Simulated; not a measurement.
# CuO2: magnetic states, part 3 of 4

The task, for CuO2: test the held total moment.

DFT PBEsol, scalar-relativistic, plane waves, PAW. Earlier steps stand in the parts before.

### 9 Held total moment set to 3 μB

The input, input.yaml:

```yaml
crystal:
  lattice:
    - [1.412615, -5.210747, 0.0]
    - [1.412615, 5.210747, 0.0]
    - [0.0, 0.0, 4.343424]
  atoms:
    - { symbol: Cu, position: [0.832747, 0.167253, 0.25] }
    - { symbol: Cu, position: [0.167253, 0.832747, 0.75] }
    - { symbol: O, position: [0.448514, 0.551486, 0.25] }
    - { symbol: O, position: [0.551486, 0.448514, 0.75] }
    - { symbol: O, position: [0.21103, 0.78897, 0.25] }
    - { symbol: O, position: [0.78897, 0.21103, 0.75] }
basis:
  ecutwfc: 420
kpoints:
  mp_grid: { grid: [14, 14, 8] }
hamiltonian:
  xc: pbesol
scf:
  occupations: { method: gaussian, width: 0.1 }
  lower_state_search: "off"
output:
  forces: true
  stress: true
  eigenvalues: true
magnetization:
  spin_polarized: true
  initial_magnetization: 3.0
  spin_locking: { lock_magnetization: hard }
```

Launch:

```bash
> dft run input.yaml --threads 1 --pin off --max-ram 2560MiB --backend cpu --events-out ev --progress --plain --runs-dir out
```

Standard output, cut to the lines that bear on the results:

```text
[...]
SCF converged after 14 iterations
Stability checked in part: among states of this total moment the steps that led to this state did not find it unstable. No probe was made; neither looks for a lower state of another moment (fixed_total_moment; see scf.lower_state_search)
Magnetization: 3.0000 μB (32.5000 up, 29.5000 down)
Absolute magnetization: 3.0663 μB (∫|ρ↑−ρ↓|, with the PAW one-centre terms)
[...]
  atom   3  O      0.00000000     0.32719684     0.00000000
  atom   4  O      0.00000000    -0.32719684    -0.00000000
  atom   5  O      0.00000000    -0.27479803    -0.00000000
  atom   6  O      0.00000000     0.27479803     0.00000000
[...]
--- Stress (GPa, compression-positive) ---
       -5.052010       0.000000      -0.000000
        0.000000      -5.618779      -0.000000
       -0.000000      -0.000000      -6.012714
  P = ⅓ Tr σ = -5.5612 GPa (-55.612 kbar)
--- Band table (eV; the first three rows and the last of 570) ---
[...]
```

It took 90 s on 1 thread of Intel Xeon at 2.70GHz, shared host; peak memory 1.1 GiB.

Read-out: -2568.4626 eV/atom at zero smearing, pressure -5.56 GPa, largest force 0.327 eV/Å and no gap on the mesh. Site moments in spheres: Cu +0.42 (×2), O +0.58 (×2), O +0.39 (×2) μB; cell moment 3.00 μB.

### 10 Held total moment set to 3.5 μB

Edit input.yaml of step 9 so:

```diff
@@ -27,3 +27,3 @@
   spin_polarized: true
-  initial_magnetization: 3.0
+  initial_magnetization: 3.5
   spin_locking: { lock_magnetization: hard }
```

Launch:

```bash
> dft run input.yaml --threads 1 --pin off --max-ram 2560MiB --backend cpu --events-out ev --progress --plain --runs-dir out
```

Standard output:

```text
Warning: output.stress: scf.convergence.dr2_threshold = 1e-7 eV (the SCF's general default) is looser than the 6e-10 eV advised for a printed stress (1e-10 eV for each atom of the cell: 6). What an SCF threshold leaves in a stress goes as its square root, and in the free energy as the threshold itself, and one threshold admits the most on a small cell: of the crystals measured, under no hybrid functional and no lock of the moments, on runs that ended without the residual-converged pass, on stresses that held no estimate of that error, the worst erred by over 100 MPa in a component at 1e-7 eV an atom and by under 5 at 1e-10. Set scf.convergence.dr2_threshold to 6e-10 eV or tighter. The threshold is an SCF's pass mark: one that does not reach it within its budget of iterations ends unconverged, or closes short of it on a stop that the run arms, and scf.convergence.dr2_threshold's page says what that costs each kind of run
Warning: RAYON_NUM_THREADS=1 ignored (pool sized by the plan → 1); use --threads N
[... 7 set-up lines as earlier in the session ...]
Crystal: 6 atoms, lattice volume = 63.942 Å³
Basis set: ecut = 420 eV, 1259 PW (Γ), exchange–correlation on 80×80×60 points (8 copies of the dense FFT grid, shifted against one another)
Bands: 40, of which v1, the nominal top of the filled ones, is band 31 counted from 1 (30 counted from 0)
[... 2 set-up lines as earlier in the session ...]
Magnetic group: BNS 63.457 (UNI 555), of the structure as read, at distance tolerance 4.0e-5 Å
k-points: 285 of 1568
[... 8 set-up lines as earlier in the session ...]
Starting moments: Σ|m| = 3.5 μB on 6 of 6 sites
[... 2 set-up lines as earlier in the session ...]
SCF iter   1: F=—  HF=-15410.658030 eV  |F-HF|=—  |Δ(HF+E_count)|=         —  Δρ=8.07e-2 (↑3.23e-2 ↓8.07e-2)  dr2=1.12e1  dr2_m=4.87e-1  M=3.500 μB ∫|m|=3.513 μB  β_m=0.30  ethr=3.10e-3  ⟨swp⟩=5.1  Hψ=80670  notcnv=0  defer=43
preconditioner: auto → Kerker (q_TF=auto, 2.714 Å⁻¹)  [metal: Δε(μ)=0.002 eV  Ē_g=15.079 eV  σ=0.100 eV  W_gap=0.01  n_scr=14 (ndim 8)  ℏωp=31.5 eV  f_vac=0.075  D(μ)=6.62/eV (n_scr^D=82)]
spin=Collinear: Kerker preconditioning applied to the charge; magnetization (m = ρ↑ − ρ↓) channel mixes plain (no charge-response kernel on spin).
SCF iter   2: F=—  HF=-15410.246672 eV  |F-HF|=—  |Δ(HF+E_count)|=   4.11e-1  Δρ=5.00e-2 (↑3.90e-2 ↓5.00e-2)  dr2=1.76e0  dr2_m=2.25e-1  M=3.500 μB ∫|m|=3.512 μB  β_m=0.28  ethr=3.10e-3  ⟨swp⟩=2.2  Hψ=37985  notcnv=0  defer=1953
SCF iter   3: F=—  HF=-15410.313907 eV  |F-HF|=—  |Δ(HF+E_count)|=   6.72e-2  Δρ=2.58e-2 (↑2.15e-2 ↓2.58e-2)  dr2=4.29e-1  dr2_m=1.60e-1  M=3.500 μB ∫|m|=3.519 μB  β_m=0.34  ethr=2.84e-3  ⟨swp⟩=2.0  Hψ=34758  notcnv=0  defer=1976
SCF iter   4: F=—  HF=-15410.591834 eV  |F-HF|=—  |Δ(HF+E_count)|=   2.78e-1  Δρ=2.98e-2 (↑1.65e-2 ↓2.98e-2)  dr2=7.87e-1  dr2_m=7.85e-2  M=3.500 μB ∫|m|=3.537 μB  β_m=0.17  ethr=6.92e-4  ⟨swp⟩=2.4  Hψ=34474  notcnv=0  defer=2005
SCF iter   5: F=—  HF=-15410.623483 eV  |F-HF|=—  |Δ(HF+E_count)|=   3.16e-2  Δρ=1.25e-2 (↑7.15e-3 ↓1.25e-2)  dr2=1.85e-1  dr2_m=2.25e-2  M=3.500 μB ∫|m|=3.547 μB  β_m=0.46  ethr=6.92e-4  ⟨swp⟩=2.0  Hψ=35369  notcnv=0  defer=2003
SCF iter   6: F=—  HF=-15410.617892 eV  |F-HF|=—  |Δ(HF+E_count)|=   5.59e-3  Δρ=3.76e-3 (↑2.68e-3 ↓3.76e-3)  dr2=2.44e-2  dr2_m=7.29e-4  M=3.500 μB ∫|m|=3.563 μB  β_m=0.58  ethr=2.98e-4  ⟨swp⟩=2.4  Hψ=28603  notcnv=0  defer=2003
SCF iter   7: F=—  HF=-15410.616243 eV  |F-HF|=—  |Δ(HF+E_count)|=   1.65e-3  Δρ=4.07e-3 (↑2.21e-3 ↓4.07e-3)  dr2=3.55e-2  dr2_m=8.56e-4  M=3.500 μB ∫|m|=3.567 μB  β_m=0.79  ethr=3.94e-5  ⟨swp⟩=2.2  Hψ=33661  notcnv=0  defer=2003
SCF iter   8: F=—  HF=-15410.617398 eV  |F-HF|=—  |Δ(HF+E_count)|=   1.16e-3  Δρ=3.70e-3 (↑2.61e-3 ↓3.70e-3)  dr2=3.04e-2  dr2_m=4.78e-4  M=3.500 μB ∫|m|=3.567 μB  β_m=0.67  ethr=3.94e-5  ⟨swp⟩=1.0  Hψ=21880  notcnv=0  defer=2002
SCF iter   9: F=—  HF=-15410.614965 eV  |F-HF|=—  |Δ(HF+E_count)|=   2.43e-3  Δρ=1.77e-3 (↑1.77e-3 ↓7.72e-4)  dr2=4.88e-3  dr2_m=4.17e-4  M=3.500 μB ∫|m|=3.569 μB  β_m=0.84  ethr=3.94e-5  ⟨swp⟩=1.0  Hψ=20956  notcnv=0  defer=2002
SCF iter  10: F=—  HF=-15410.614913 eV  |F-HF|=—  |Δ(HF+E_count)|=   5.17e-5  Δρ=7.36e-4 (↑3.65e-4 ↓7.36e-4)  dr2=3.05e-4  dr2_m=1.17e-4  M=3.500 μB ∫|m|=3.568 μB  β_m=0.92  ethr=7.87e-6  ⟨swp⟩=1.2  Hψ=22077  notcnv=0  defer=2001
SCF iter  11: F=—  HF=-15410.614974 eV  |F-HF|=—  |Δ(HF+E_count)|=   6.09e-5  Δρ=3.06e-4 (↑1.00e-4 ↓3.06e-4)  dr2=8.61e-5  dr2_m=8.04e-6  M=3.500 μB ∫|m|=3.568 μB  β_m=0.96  ethr=4.92e-7  ⟨swp⟩=2.1  Hψ=29312  notcnv=0  defer=2000
SCF iter  12: F=—  HF=-15410.614972 eV  |F-HF|=—  |Δ(HF+E_count)|=   2.30e-6  Δρ=5.05e-5 (↑2.46e-5 ↓5.05e-5)  dr2=2.94e-6  dr2_m=2.15e-7  M=3.500 μB ∫|m|=3.568 μB  β_m=0.98  ethr=1.39e-7  ⟨swp⟩=1.1  Hψ=21127  notcnv=0  defer=1999
SCF iter  13: F=-15410.614972 eV  HF=-15410.614972 eV  |F-HF|=6.50e-8  |Δ(HF+E_count)|=   6.16e-7  Δρ=5.61e-6 (↑4.80e-6 ↓5.61e-6)  dr2=6.73e-8  dr2_m=1.43e-9  M=3.500 μB ∫|m|=3.568 μB  ethr=1.61e-10  ⟨swp⟩=8.4  Hψ=102058  notcnv=0
SCF 1 converged in 13 iterations: F = -15410.614972 eV  dr2 = 6.73e-8
SCF converged after 13 iterations
Stability checked in part: among states of this total moment the steps that led to this state did not find it unstable. No probe was made; neither looks for a lower state of another moment (fixed_total_moment; see scf.lower_state_search)
Magnetization: 3.5000 μB (32.7500 up, 29.2500 down)
Absolute magnetization: 3.5699 μB (∫|ρ↑−ρ↓|, with the PAW one-centre terms)
Spin contamination: 0.0109 ħ² per cell (⟨S²⟩ above its minimum at these occupations)
Per-site moments (μB) at R_I (Å): [(0.5022927047404847, 0.7663001259711121), (0.5022927047404845, 0.7663001259711121), (0.6654806181982492, 0.7663001259711121), (0.6654806181982489, 0.7663001259711121), (0.44867782015728414, 0.7831532600912476), (0.4486778201572841, 0.7831532600912476)]
Free energy (F): -15410.614972 eV
Harris-Foulkes:  -15410.614972 eV  (|F-HF|=6.50e-8)
Internal energy: -15410.587375 eV  (E = F + TS)
E sigma→0 (E₀):  -15410.601174 eV
Entropy (-TS):   -0.027597 eV (-4.600 meV/atom)
Fermi energy:    7.297756 (↑ 7.667292, ↓ 6.928219) eV
--- Per-component energies (eV) ---
  E_band       = -1109.900833
  E_kinetic    = 1273.669690
  E_local      = -12232.956681  (includes V_loc(G=0)·N_el)
  E_nonlocal   = 953.683869
  E_hartree    = 5240.064558
  E_xc         = -463.408979
  E_vxc        = -596.631440  (∫ρ·V_xc dr)
  E_paw        = -3832.250653  (= ΣΔE_a)
  E_vpaw       = -987.797484  (= ΣTr[D̂ρ^β])
  E_aug_tail   = 0.009486  (compensation charges beyond the density's cutoff)
  E_ewald      = -6349.952223
  E_core_change = 0.553556  (= ΣΔE_core)
  E_smearing   = -0.027597  (= −TS)
  E_closure    = -0.000000  (closes the sum)
  Σ components = -15410.614972   (vs F -15410.614972, Δ=0.00e0)
--- Forces (eV/Å), atoms counted from 1 ---
  atom   1  Cu     0.00000000    -0.27299297    -0.00000000
  atom   2  Cu     0.00000000     0.27299297     0.00000000
  atom   3  O      0.00000000     0.28148913     0.00000000
  atom   4  O      0.00000000    -0.28148913    -0.00000000
  atom   5  O      0.00000000    -0.10316616    -0.00000000
  atom   6  O      0.00000000     0.10316616     0.00000000
  max |Σ_I F_I| component: 5.55e-17 eV/Å
--- Stress (GPa, compression-positive) ---
       -1.712437       0.000000      -0.000000
        0.000000      -4.076823      -0.000000
       -0.000000      -0.000000      -7.129761
  P = ⅓ Tr σ = -4.3063 GPa (-43.063 kbar)
--- Band table (eV; the first three rows and the last of 570) ---
  k-point 0 ↑: bands = ["-106.1374", "-106.1370", "-63.8314", "-63.8300", "-63.6720", "-63.6695", "-63.3260", "-63.3219", "-12.1641", "-10.7011", "-10.6166", "-9.9262", "0.9700", "1.0595", "1.1358", "1.4442", "1.5517", "2.5027", "3.6893", "3.9055", "4.0802", "4.2864", "4.4130", "4.7559", "4.8564", "5.3861", "5.5059", "5.5314", "5.8425", "5.9667", "6.2693", "6.4122", "8.0791", "8.3267", "13.0196", "17.3592", "18.0309", "18.5705", "18.8519", "19.7979"]
  k-point 1 ↑: bands = ["-106.1374", "-106.1370", "-63.8313", "-63.8301", "-63.6719", "-63.6696", "-63.3258", "-63.3221", "-12.1134", "-10.7620", "-10.5897", "-9.9517", "0.8763", "1.1081", "1.1432", "1.4476", "1.5471", "2.6268", "3.5532", "3.8557", "4.0715", "4.2422", "4.4604", "4.8188", "4.8925", "5.0442", "5.3805", "5.5952", "5.8092", "6.3254", "6.3535", "6.4549", "8.0903", "8.3181", "13.2229", "17.2926", "17.5938", "18.6272", "19.0659", "19.8980"]
  k-point 2 ↑: bands = ["-106.1373", "-106.1371", "-63.8312", "-63.8302", "-63.6716", "-63.6699", "-63.3254", "-63.3225", "-11.9671", "-10.9333", "-10.5131", "-10.0245", "0.7728", "1.0303", "1.2991", "1.4576", "1.5344", "2.9122", "3.0790", "3.7732", "4.0527", "4.1594", "4.5579", "4.7919", "4.9543", "4.9839", "5.3584", "5.5067", "5.7862", "6.1810", "6.5545", "6.9571", "8.1210", "8.2929", "13.7854", "16.9932", "17.1585", "18.1338", "19.6911", "20.1542"]
  k-point 284 ↓: bands = ["-105.4624", "-105.4624", "-63.1720", "-63.1720", "-63.0840", "-63.0840", "-62.6057", "-62.6057", "-10.4697", "-10.4697", "-9.3806", "-9.3806", "2.1121", "2.1121", "2.1537", "2.1537", "2.6417", "2.6417", "3.8641", "3.8641", "4.4905", "4.4905", "5.1885", "5.1885", "5.6675", "5.6675", "5.8034", "5.8034", "7.4960", "7.4960", "8.0426", "8.0426", "9.1106", "9.1106", "16.9173", "16.9173", "17.0966", "17.0966", "22.0093", "22.0093"]
```

Wall time 82 s (1 thread of Intel Xeon at 2.70GHz, shared host); peak memory 1.1 GiB.

This run gives -2568.4335 eV/atom at zero smearing, pressure -4.31 GPa, largest force 0.281 eV/Å and no gap on the mesh. Site moments in spheres: Cu +0.50 (×2), O +0.67 (×2), O +0.45 (×2) μB; cell moment 3.50 μB.

(Part 3 of 4 ends here.)
